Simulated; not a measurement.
# AlGe+ (singlet): RKS PBE0, RPA-PBE over a scan of the distance Ge1–Al2, cc-pVDZ

Aim: run AlGe+ (singlet) with these functionals over a scan of the distance Ge1–Al2, and hold them against the top wave-function level at the same points.

Computed with an electronic-structure code, Gaussian basis. Level: cc-pVDZ, all electrons in the functionals, frozen cores in the correlation of double hybrids and RPA.

To be run: RKS PBE0, RPA-PBE, at 2.443 Å; 2.860 Å; 3.130 Å; 3.391 Å; 3.814 Å; 4.216 Å; 4.981 Å; 5.814 Å; 6.782 Å; 8.420 Å; 10.574 Å.

17 further runs of the same task are left out: 15 that didn't finish, 2 set aside as unsound or not needed.

## Step 1: The system

The geometry derives from a PBE0/def2-TZVP stationary point (not a proven minimum). One bond is set to the value named and the two fragments are kept rigid. No spin-orbit coupling is included. The filled d shell of Ge may be among the frozen orbitals whatever the setting's name suggests; the logs give the count.

2 atoms, charge 1, spin multiplicity 1.

Atoms are counted from 1 here; the program's logs count them from 0.

No contacts short enough for the rule that draws bonds.

No dispersion term is added.

The geometry shown and the zero of energy belong to the point 3.130 Å. The yardstick, FCI, and other wave-function levels (R restricted, U unrestricted, valence and pair active spaces) come from earlier runs.

## Step 2: RKS PBE0, 2.443 Å

File in.yaml:

```yaml
crystal:
  periodic: [false, false, false]
  atoms:
    - {symbol: Ge, position_ang: [0.000000, 0.000000, 0.000000]}
    - {symbol: Al, position_ang: [0.000000, 0.000000, 2.443000]}
basis:
  gaussian: {orbitals: cc-pVDZ}
total_charge: 1
hamiltonian: {xc: {name: PBE0}}
```

Started as:

```
dft run in.yaml --threads 1 --pin off --events-out ev --progress --plain --max-ram 2393MiB
```

The program printed:

```text
Functional definition: PBE0
  name "PBE0"
  cite "Adamo & Barone, J. Chem. Phys. 110, 6158 (1999) doi:10.1063/1.478522"
  cite "Perdew, Burke & Ernzerhof, Phys. Rev. Lett. 77, 3865 (1996) doi:10.1103/PhysRevLett.77.3865"
  parent pbe
  parameter a = 0.25
  parameter kappa = 0.804
  parameter beta = 0.06672455060314922
  exchange = (1 - a)*pbe_x(kappa = kappa, mu = beta*pi^2/3) + a*exact_x
  correlation = pbe_c(beta = beta)
511 factors; integrals over basis functions are off by at most 6.6e-4 eV
mean field evaluation 1: about -63091.5942 eV, gradient 1.7e1 eV
mean field evaluation 2: about -63084.8109 eV, gradient 3.6e1 eV
mean field evaluation 4: about -63093.5288 eV, gradient 1.7e0 eV
mean field evaluation 8: about -63093.5545 eV, gradient 2.2e-2 eV
mean field evaluation 16: about -63093.5545 eV, gradient 7.5e-5 eV
mean field evaluation 32: about -63093.5480 eV, gradient 2.0e-2 eV
mean field evaluation 64: about -63093.3799 eV, gradient 4.3e0 eV
mean field -63093.58937732 eV, -2318.6466432457 hartree, gradient 7.1e-6 eV, S^2 0.000000; 9 other end points of the search recorded, 0 dependent functions left out
reference -63093.58939802 eV, -2318.6466440063 hartree; 22, 22 occupied and 23, 23 virtual orbitals, 511 factors
Total energy: -63093.58939802 eV, -2318.6466440063 hartree
```

Run time: 3.7 s. Hardware: 1 thread of Arm Neoverse V1, shared host.

## Step 3: RKS PBE0, 2.860 Å

File in.yaml:

```yaml
crystal:
  periodic: [false, false, false]
  atoms:
    - {symbol: Ge, position_ang: [0.000000, 0.000000, 0.000000]}
    - {symbol: Al, position_ang: [0.000000, 0.000000, 2.860000]}
basis:
  gaussian: {orbitals: cc-pVDZ}
total_charge: 1
hamiltonian: {xc: {name: PBE0}}
```

Same command.

The program printed (excerpt; [...] marks lines left out):

```text
Functional definition: PBE0
  name "PBE0"
  cite "Adamo & Barone, J. Chem. Phys. 110, 6158 (1999) doi:10.1063/1.478522"
  cite "Perdew, Burke & Ernzerhof, Phys. Rev. Lett. 77, 3865 (1996) doi:10.1103/PhysRevLett.77.3865"
  parent pbe
[...]
511 factors; integrals over basis functions are off by at most 1.0e-3 eV
[...]
mean field -63094.04091597 eV, -2318.6632369848 hartree, gradient 5.6e-6 eV, S^2 0.000000; 5 other end points of the search recorded, 0 dependent functions left out
reference -63094.04093772 eV, -2318.6632377842 hartree; 22, 22 occupied and 23, 23 virtual orbitals, 511 factors
Total energy: -63094.04093772 eV, -2318.6632377842 hartree
```

It took 3.4 s on 1 thread of Arm Neoverse V1, shared host.

## Step 4: RKS PBE0, 3.130 Å

File in.yaml:

```yaml
crystal:
  periodic: [false, false, false]
  atoms:
    - {symbol: Ge, position_ang: [0.000000, 0.000000, 0.000000]}
    - {symbol: Al, position_ang: [0.000000, 0.000000, 3.129900]}
basis:
  gaussian: {orbitals: cc-pVDZ}
total_charge: 1
hamiltonian: {xc: {name: PBE0}}
```

Same command.

The program printed:

```text
Functional definition: PBE0
  name "PBE0"
  cite "Adamo & Barone, J. Chem. Phys. 110, 6158 (1999) doi:10.1063/1.478522"
  cite "Perdew, Burke & Ernzerhof, Phys. Rev. Lett. 77, 3865 (1996) doi:10.1103/PhysRevLett.77.3865"
  parent pbe
  parameter a = 0.25
  parameter kappa = 0.804
  parameter beta = 0.06672455060314922
  exchange = (1 - a)*pbe_x(kappa = kappa, mu = beta*pi^2/3) + a*exact_x
  correlation = pbe_c(beta = beta)
511 factors; integrals over basis functions are off by at most 9.9e-4 eV
mean field evaluation 1: about -63093.9545 eV, gradient 5.9e0 eV
mean field evaluation 2: about -63094.0683 eV, gradient 4.0e0 eV
mean field evaluation 4: about -63094.1491 eV, gradient 1.4e-1 eV
mean field evaluation 8: about -63094.1504 eV, gradient 1.9e-3 eV
mean field evaluation 16: about -63093.4933 eV, gradient 5.3e0 eV
mean field -63094.15041591 eV, -2318.6672610335 hartree, gradient 2.5e-5 eV, S^2 0.000000; 1 other end points of the search recorded, 0 dependent functions left out
reference -63094.15043809 eV, -2318.6672618487 hartree; 22, 22 occupied and 23, 23 virtual orbitals, 511 factors
Total energy: -63094.15043809 eV, -2318.6672618487 hartree
```

Run time: 1.1 s. Hardware: 1 thread of Arm Neoverse V1, shared host.

## Step 5: RKS PBE0, 3.391 Å

File in.yaml:

```yaml
crystal:
  periodic: [false, false, false]
  atoms:
    - {symbol: Ge, position_ang: [0.000000, 0.000000, 0.000000]}
    - {symbol: Al, position_ang: [0.000000, 0.000000, 3.391000]}
basis:
  gaussian: {orbitals: cc-pVDZ}
total_charge: 1
hamiltonian: {xc: {name: PBE0}}
```

Launched as before.

The program printed:

```text
Functional definition: PBE0
  name "PBE0"
  cite "Adamo & Barone, J. Chem. Phys. 110, 6158 (1999) doi:10.1063/1.478522"
  cite "Perdew, Burke & Ernzerhof, Phys. Rev. Lett. 77, 3865 (1996) doi:10.1103/PhysRevLett.77.3865"
  parent pbe
  parameter a = 0.25
  parameter kappa = 0.804
  parameter beta = 0.06672455060314922
  exchange = (1 - a)*pbe_x(kappa = kappa, mu = beta*pi^2/3) + a*exact_x
  correlation = pbe_c(beta = beta)
511 factors; integrals over basis functions are off by at most 7.5e-4 eV
mean field evaluation 1: about -63093.8244 eV, gradient 6.5e0 eV
mean field evaluation 2: about -63093.8688 eV, gradient 6.0e0 eV
mean field evaluation 4: about -63094.0946 eV, gradient 1.6e-1 eV
mean field evaluation 8: about -63094.0953 eV, gradient 1.3e-3 eV
mean field evaluation 16: about -63093.4033 eV, gradient 4.7e0 eV
mean field -63094.09527470 eV, -2318.6652346314 hartree, gradient 2.9e-5 eV, S^2 0.000000; 1 other end points of the search recorded, 0 dependent functions left out
reference -63094.09529733 eV, -2318.6652354632 hartree; 22, 22 occupied and 23, 23 virtual orbitals, 511 factors
Total energy: -63094.09529733 eV, -2318.6652354632 hartree
```

It took 1.1 s on 1 thread of Arm Neoverse V1, shared host.

From 3.130 Å: +0.055 eV.

## Step 6: RKS PBE0, 3.814 Å

File in.yaml:

```yaml
crystal:
  periodic: [false, false, false]
  atoms:
    - {symbol: Ge, position_ang: [0.000000, 0.000000, 0.000000]}
    - {symbol: Al, position_ang: [0.000000, 0.000000, 3.814000]}
basis:
  gaussian: {orbitals: cc-pVDZ}
total_charge: 1
hamiltonian: {xc: {name: PBE0}}
```

The command is unchanged.

The program printed:

```text
Functional definition: PBE0
  name "PBE0"
  cite "Adamo & Barone, J. Chem. Phys. 110, 6158 (1999) doi:10.1063/1.478522"
  cite "Perdew, Burke & Ernzerhof, Phys. Rev. Lett. 77, 3865 (1996) doi:10.1103/PhysRevLett.77.3865"
  parent pbe
  parameter a = 0.25
  parameter kappa = 0.804
  parameter beta = 0.06672455060314922
  exchange = (1 - a)*pbe_x(kappa = kappa, mu = beta*pi^2/3) + a*exact_x
  correlation = pbe_c(beta = beta)
511 factors; integrals over basis functions are off by at most 7.0e-4 eV
mean field evaluation 1: about -63093.4049 eV, gradient 7.6e0 eV
mean field evaluation 2: about -63092.7941 eV, gradient 1.2e1 eV
mean field evaluation 4: about -63093.8696 eV, gradient 3.0e-1 eV
mean field evaluation 8: about -63093.8703 eV, gradient 6.8e-3 eV
mean field evaluation 16: about -63093.8252 eV, gradient 2.0e0 eV
mean field -63093.87028804 eV, -2318.6569665242 hartree, gradient 4.1e-6 eV, S^2 0.000000; 1 other end points of the search recorded, 0 dependent functions left out
reference -63093.87031148 eV, -2318.6569673858 hartree; 22, 22 occupied and 23, 23 virtual orbitals, 511 factors
Total energy: -63093.87031148 eV, -2318.6569673858 hartree
```

It took 1.1 s on 1 thread of Arm Neoverse V1, shared host.

From 3.130 Å: +0.280 eV.

## Step 7: RKS PBE0, 4.216 Å

File in.yaml:

```yaml
crystal:
  periodic: [false, false, false]
  atoms:
    - {symbol: Ge, position_ang: [0.000000, 0.000000, 0.000000]}
    - {symbol: Al, position_ang: [0.000000, 0.000000, 4.216000]}
basis:
  gaussian: {orbitals: cc-pVDZ}
total_charge: 1
hamiltonian: {xc: {name: PBE0}}
```

Launched as before.

The program printed:

```text
Functional definition: PBE0
  name "PBE0"
  cite "Adamo & Barone, J. Chem. Phys. 110, 6158 (1999) doi:10.1063/1.478522"
  cite "Perdew, Burke & Ernzerhof, Phys. Rev. Lett. 77, 3865 (1996) doi:10.1103/PhysRevLett.77.3865"
  parent pbe
  parameter a = 0.25
  parameter kappa = 0.804
  parameter beta = 0.06672455060314922
  exchange = (1 - a)*pbe_x(kappa = kappa, mu = beta*pi^2/3) + a*exact_x
  correlation = pbe_c(beta = beta)
511 factors; integrals over basis functions are off by at most 3.3e-4 eV
mean field evaluation 1: about -63092.9591 eV, gradient 8.5e0 eV
mean field evaluation 2: about -63089.5947 eV, gradient 2.1e1 eV
mean field evaluation 4: about -63093.6223 eV, gradient 6.5e-1 eV
mean field evaluation 8: about -63093.6262 eV, gradient 2.0e-3 eV
mean field evaluation 16: about -63093.6262 eV, gradient 5.9e-6 eV
mean field -63093.62616386 eV, -2318.6479951261 hartree, gradient 5.8e-6 eV, S^2 0.000000; 1 other end points of the search recorded, 0 dependent functions left out
reference -63093.62618809 eV, -2318.6479960164 hartree; 22, 22 occupied and 23, 23 virtual orbitals, 511 factors
Total energy: -63093.62618809 eV, -2318.6479960164 hartree
```

Run time: 1.1 s. Hardware: 1 thread of Arm Neoverse V1, shared host.

From 3.130 Å: +0.524 eV.

## Step 8: RKS PBE0, 4.981 Å

File in.yaml:

```yaml
crystal:
  periodic: [false, false, false]
  atoms:
    - {symbol: Ge, position_ang: [0.000000, 0.000000, 0.000000]}
    - {symbol: Al, position_ang: [0.000000, 0.000000, 4.981000]}
basis:
  gaussian: {orbitals: cc-pVDZ}
total_charge: 1
hamiltonian: {xc: {name: PBE0}}
```

Launched as before.

The program printed (excerpt; [...] marks lines left out):

```text
Functional definition: PBE0
  name "PBE0"
  cite "Adamo & Barone, J. Chem. Phys. 110, 6158 (1999) doi:10.1063/1.478522"
  cite "Perdew, Burke & Ernzerhof, Phys. Rev. Lett. 77, 3865 (1996) doi:10.1103/PhysRevLett.77.3865"
  parent pbe
[...]
511 factors; integrals over basis functions are off by at most 1.8e-4 eV
[...]
mean field -63093.24138081 eV, -2318.6338546098 hartree, gradient 1.0e-5 eV, S^2 0.000000; 5 other end points of the search recorded, 0 dependent functions left out
reference -63093.24140615 eV, -2318.6338555408 hartree; 22, 22 occupied and 23, 23 virtual orbitals, 511 factors
Total energy: -63093.24140615 eV, -2318.6338555408 hartree
```

Run time: 2.6 s. Hardware: 1 thread of Arm Neoverse V1, shared host.

From 3.130 Å: +0.909 eV.

## Step 9: RKS PBE0, 5.814 Å

File in.yaml:

```yaml
crystal:
  periodic: [false, false, false]
  atoms:
    - {symbol: Ge, position_ang: [0.000000, 0.000000, 0.000000]}
    - {symbol: Al, position_ang: [0.000000, 0.000000, 5.814000]}
basis:
  gaussian: {orbitals: cc-pVDZ}
total_charge: 1
hamiltonian: {xc: {name: PBE0}}
```

Same command.

The program printed (excerpt; [...] marks lines left out):

```text
Functional definition: PBE0
  name "PBE0"
  cite "Adamo & Barone, J. Chem. Phys. 110, 6158 (1999) doi:10.1063/1.478522"
  cite "Perdew, Burke & Ernzerhof, Phys. Rev. Lett. 77, 3865 (1996) doi:10.1103/PhysRevLett.77.3865"
  parent pbe
[...]
511 factors; integrals over basis functions are off by at most 2.5e-4 eV
[...]
mean field -63092.98663276 eV, -2318.6244927917 hartree, gradient 1.2e-5 eV, S^2 0.000000; 7 other end points of the search recorded, 0 dependent functions left out
reference -63092.98665926 eV, -2318.6244937655 hartree; 22, 22 occupied and 23, 23 virtual orbitals, 511 factors
Total energy: -63092.98665926 eV, -2318.6244937655 hartree
```

Wall time 4.2 s (1 thread of Arm Neoverse V1, shared host).

From 3.130 Å: +1.164 eV.

## Step 10: RKS PBE0, 6.782 Å

File in.yaml:

```yaml
crystal:
  periodic: [false, false, false]
  atoms:
    - {symbol: Ge, position_ang: [0.000000, 0.000000, 0.000000]}
    - {symbol: Al, position_ang: [0.000000, 0.000000, 6.782000]}
basis:
  gaussian: {orbitals: cc-pVDZ}
total_charge: 1
hamiltonian: {xc: {name: PBE0}}
```

Same command.

The program printed (excerpt; [...] marks lines left out):

```text
Functional definition: PBE0
  name "PBE0"
  cite "Adamo & Barone, J. Chem. Phys. 110, 6158 (1999) doi:10.1063/1.478522"
  cite "Perdew, Burke & Ernzerhof, Phys. Rev. Lett. 77, 3865 (1996) doi:10.1103/PhysRevLett.77.3865"
  parent pbe
[...]
511 factors; integrals over basis functions are off by at most 1.7e-4 eV
[...]
mean field -63092.85592432 eV, -2318.6196893451 hartree, gradient 4.3e-6 eV, S^2 0.000000; 6 other end points of the search recorded, 0 dependent functions left out
reference -63092.85595252 eV, -2318.6196903812 hartree; 22, 22 occupied and 23, 23 virtual orbitals, 511 factors
Total energy: -63092.85595252 eV, -2318.6196903812 hartree
```

Run time: 4.5 s. Hardware: 1 thread of Arm Neoverse V1, shared host.

From 3.130 Å: +1.294 eV.

## Step 11: RKS PBE0, 8.420 Å

File in.yaml:

```yaml
crystal:
  periodic: [false, false, false]
  atoms:
    - {symbol: Ge, position_ang: [0.000000, 0.000000, 0.000000]}
    - {symbol: Al, position_ang: [0.000000, 0.000000, 8.420000]}
basis:
  gaussian: {orbitals: cc-pVDZ}
total_charge: 1
hamiltonian: {xc: {name: PBE0}}
```

Launched as before.

The program printed (excerpt; [...] marks lines left out):

```text
Functional definition: PBE0
  name "PBE0"
  cite "Adamo & Barone, J. Chem. Phys. 110, 6158 (1999) doi:10.1063/1.478522"
  cite "Perdew, Burke & Ernzerhof, Phys. Rev. Lett. 77, 3865 (1996) doi:10.1103/PhysRevLett.77.3865"
  parent pbe
[...]
511 factors; integrals over basis functions are off by at most 8.8e-5 eV
[...]
mean field -63092.81284371 eV, -2318.6181061618 hartree, gradient 4.0e-6 eV, S^2 0.000000; 7 other end points of the search recorded, 0 dependent functions left out
reference -63092.81287378 eV, -2318.6181072667 hartree; 22, 22 occupied and 23, 23 virtual orbitals, 511 factors
Total energy: -63092.81287378 eV, -2318.6181072667 hartree
```

Run time: 9 s. Hardware: 1 thread of Arm Neoverse V1, shared host.

From 3.130 Å: +1.338 eV.

## Step 12: RKS PBE0, 10.574 Å

File in.yaml:

```yaml
crystal:
  periodic: [false, false, false]
  atoms:
    - {symbol: Ge, position_ang: [0.000000, 0.000000, 0.000000]}
    - {symbol: Al, position_ang: [0.000000, 0.000000, 10.574000]}
basis:
  gaussian: {orbitals: cc-pVDZ}
total_charge: 1
hamiltonian: {xc: {name: PBE0}}
```

Same command.

The program printed (excerpt; [...] marks lines left out):

```text
Functional definition: PBE0
  name "PBE0"
  cite "Adamo & Barone, J. Chem. Phys. 110, 6158 (1999) doi:10.1063/1.478522"
  cite "Perdew, Burke & Ernzerhof, Phys. Rev. Lett. 77, 3865 (1996) doi:10.1103/PhysRevLett.77.3865"
  parent pbe
[...]
511 factors; integrals over basis functions are off by at most 8.8e-5 eV
[...]
mean field -63092.83593129 eV, -2318.6189546146 hartree, gradient 7.3e-6 eV, S^2 0.000000; 6 other end points of the search recorded, 0 dependent functions left out
reference -63092.83596430 eV, -2318.6189558280 hartree; 22, 22 occupied and 23, 23 virtual orbitals, 511 factors
Total energy: -63092.83596430 eV, -2318.6189558280 hartree
```

Run time: 5.5 s. Hardware: 1 thread of Arm Neoverse V1, shared host.

From 3.130 Å: +1.314 eV.

## Step 13: RPA-PBE, 2.443 Å

File in.yaml:

```yaml
crystal:
  periodic: [false, false, false]
  atoms:
    - {symbol: Ge, position_ang: [0.000000, 0.000000, 0.000000]}
    - {symbol: Al, position_ang: [0.000000, 0.000000, 2.443000]}
basis:
  gaussian: {orbitals: cc-pVDZ}
total_charge: 1
magnetization: {spin_polarized: true, initial_magnetization: 0}
hamiltonian: {xc: {name: PBE}}
correlation: {method: rpa, electrons: outside_noble_gas}
```

The command is unchanged.

The program printed (excerpt; [...] marks lines left out):

```text
Functional definition: PBE
  name "PBE"
  cite "Perdew, Burke & Ernzerhof, Phys. Rev. Lett. 77, 3865 (1996) doi:10.1103/PhysRevLett.77.3865"
  parent pbe
[...]
511 factors; integrals over basis functions are off by at most 6.6e-4 eV
[...]
mean field -63092.42618220 eV, -2318.6038966134 hartree, gradient 2.7e-6 eV, S^2 1.011506; 18 other end points of the search recorded, 0 dependent functions left out
19 core orbitals not correlated: weight in the atoms' cores, before any rotation towards them, 0.999 or more for the frozen orbitals, at most 0.000 for the correlated occupied ones
reference -63046.65340354 eV, -2316.9217780234 hartree; 3, 3 occupied and 23, 23 virtual orbitals, 511 factors
Total energy: -63052.03154574 eV, -2317.1194211041 hartree
```

It took 25 s on 1 thread of Arm Neoverse V1, shared host.

From the report: ⟨S²⟩ of the determinant 1.012 (pure singlet: 0.00). The determinant is far from a pure spin state, so its energy mixes those of several spin states (harmless only where they are near-degenerate, as at dissociation).

## Step 14: RPA-PBE, 2.860 Å

in.yaml, as its differences from that of step 13:

```diff
@@ -4,3 +4,3 @@
     - {symbol: Ge, position_ang: [0.000000, 0.000000, 0.000000]}
-    - {symbol: Al, position_ang: [0.000000, 0.000000, 2.443000]}
+    - {symbol: Al, position_ang: [0.000000, 0.000000, 2.860000]}
 basis:
```

Same command.

The program printed (excerpt; [...] marks lines left out):

```text
Functional definition: PBE
  name "PBE"
  cite "Perdew, Burke & Ernzerhof, Phys. Rev. Lett. 77, 3865 (1996) doi:10.1103/PhysRevLett.77.3865"
  parent pbe
[...]
511 factors; integrals over basis functions are off by at most 1.0e-3 eV
[...]
mean field -63092.64864588 eV, -2318.6120720027 hartree, gradient 2.3e-8 eV, S^2 1.010294; 20 other end points of the search recorded, 0 dependent functions left out
19 core orbitals not correlated: weight in the atoms' cores, before any rotation towards them, 1.000 or more for the frozen orbitals, at most 0.000 for the correlated occupied ones
reference -63047.39438955 eV, -2316.9490087572 hartree; 3, 3 occupied and 23, 23 virtual orbitals, 511 factors
Total energy: -63052.41012503 eV, -2317.1333336364 hartree
```

Wall time 21 s (1 thread of Arm Neoverse V1, shared host).

From the report: ⟨S²⟩ of the determinant 1.010 (pure singlet: 0.00). The determinant is far from a pure spin state, so its energy mixes those of several spin states (harmless only where they are near-degenerate, as at dissociation).

## Step 15: RPA-PBE, 3.130 Å

in.yaml, as its differences from that of step 14:

```diff
@@ -4,3 +4,3 @@
     - {symbol: Ge, position_ang: [0.000000, 0.000000, 0.000000]}
-    - {symbol: Al, position_ang: [0.000000, 0.000000, 2.860000]}
+    - {symbol: Al, position_ang: [0.000000, 0.000000, 3.129900]}
 basis:
```

Launched as before.

The program printed (excerpt; [...] marks lines left out):

```text
Functional definition: PBE
  name "PBE"
  cite "Perdew, Burke & Ernzerhof, Phys. Rev. Lett. 77, 3865 (1996) doi:10.1103/PhysRevLett.77.3865"
  parent pbe
[...]
511 factors; integrals over basis functions are off by at most 9.9e-4 eV
[...]
mean field -63092.60474893 eV, -2318.6104588196 hartree, gradient 3.2e-6 eV, S^2 0.900882; 19 other end points of the search recorded, 0 dependent functions left out
19 core orbitals not correlated: weight in the atoms' cores, before any rotation towards them, 1.000 or more for the frozen orbitals, at most 0.000 for the correlated occupied ones
reference -63047.28517031 eV, -2316.9449950243 hartree; 3, 3 occupied and 23, 23 virtual orbitals, 511 factors
Total energy: -63052.43310603 eV, -2317.1341781724 hartree
```

Run time: 18 s. Hardware: 1 thread of Arm Neoverse V1, shared host.

From the report: ⟨S²⟩ of the determinant 0.901 (pure singlet: 0.00). The determinant is far from a pure spin state, so its energy mixes those of several spin states (harmless only where they are near-degenerate, as at dissociation).

## Step 16: RPA-PBE, 3.391 Å

in.yaml, as its differences from that of step 15:

```diff
@@ -4,3 +4,3 @@
     - {symbol: Ge, position_ang: [0.000000, 0.000000, 0.000000]}
-    - {symbol: Al, position_ang: [0.000000, 0.000000, 3.129900]}
+    - {symbol: Al, position_ang: [0.000000, 0.000000, 3.391000]}
 basis:
```

The command is unchanged.

The program printed (excerpt; [...] marks lines left out):

```text
Functional definition: PBE
  name "PBE"
  cite "Perdew, Burke & Ernzerhof, Phys. Rev. Lett. 77, 3865 (1996) doi:10.1103/PhysRevLett.77.3865"
  parent pbe
[...]
511 factors; integrals over basis functions are off by at most 7.5e-4 eV
[...]
mean field -63092.51927588 eV, -2318.6073177432 hartree, gradient 2.1e-6 eV, S^2 0.861051; 18 other end points of the search recorded, 0 dependent functions left out
19 core orbitals not correlated: weight in the atoms' cores, before any rotation towards them, 1.000 or more for the frozen orbitals, at most 0.000 for the correlated occupied ones
reference -63047.23415965 eV, -2316.9431204169 hartree; 3, 3 occupied and 23, 23 virtual orbitals, 511 factors
Total energy: -63052.38534499 eV, -2317.1324229867 hartree
```

It took 14 s on 1 thread of Arm Neoverse V1, shared host.

From the report: ⟨S²⟩ of the determinant 0.861 (pure singlet: 0.00). The determinant is far from a pure spin state, so its energy mixes those of several spin states (harmless only where they are near-degenerate, as at dissociation).

From 3.130 Å: +0.048 eV.

(Part 1 of 2 ends here.)
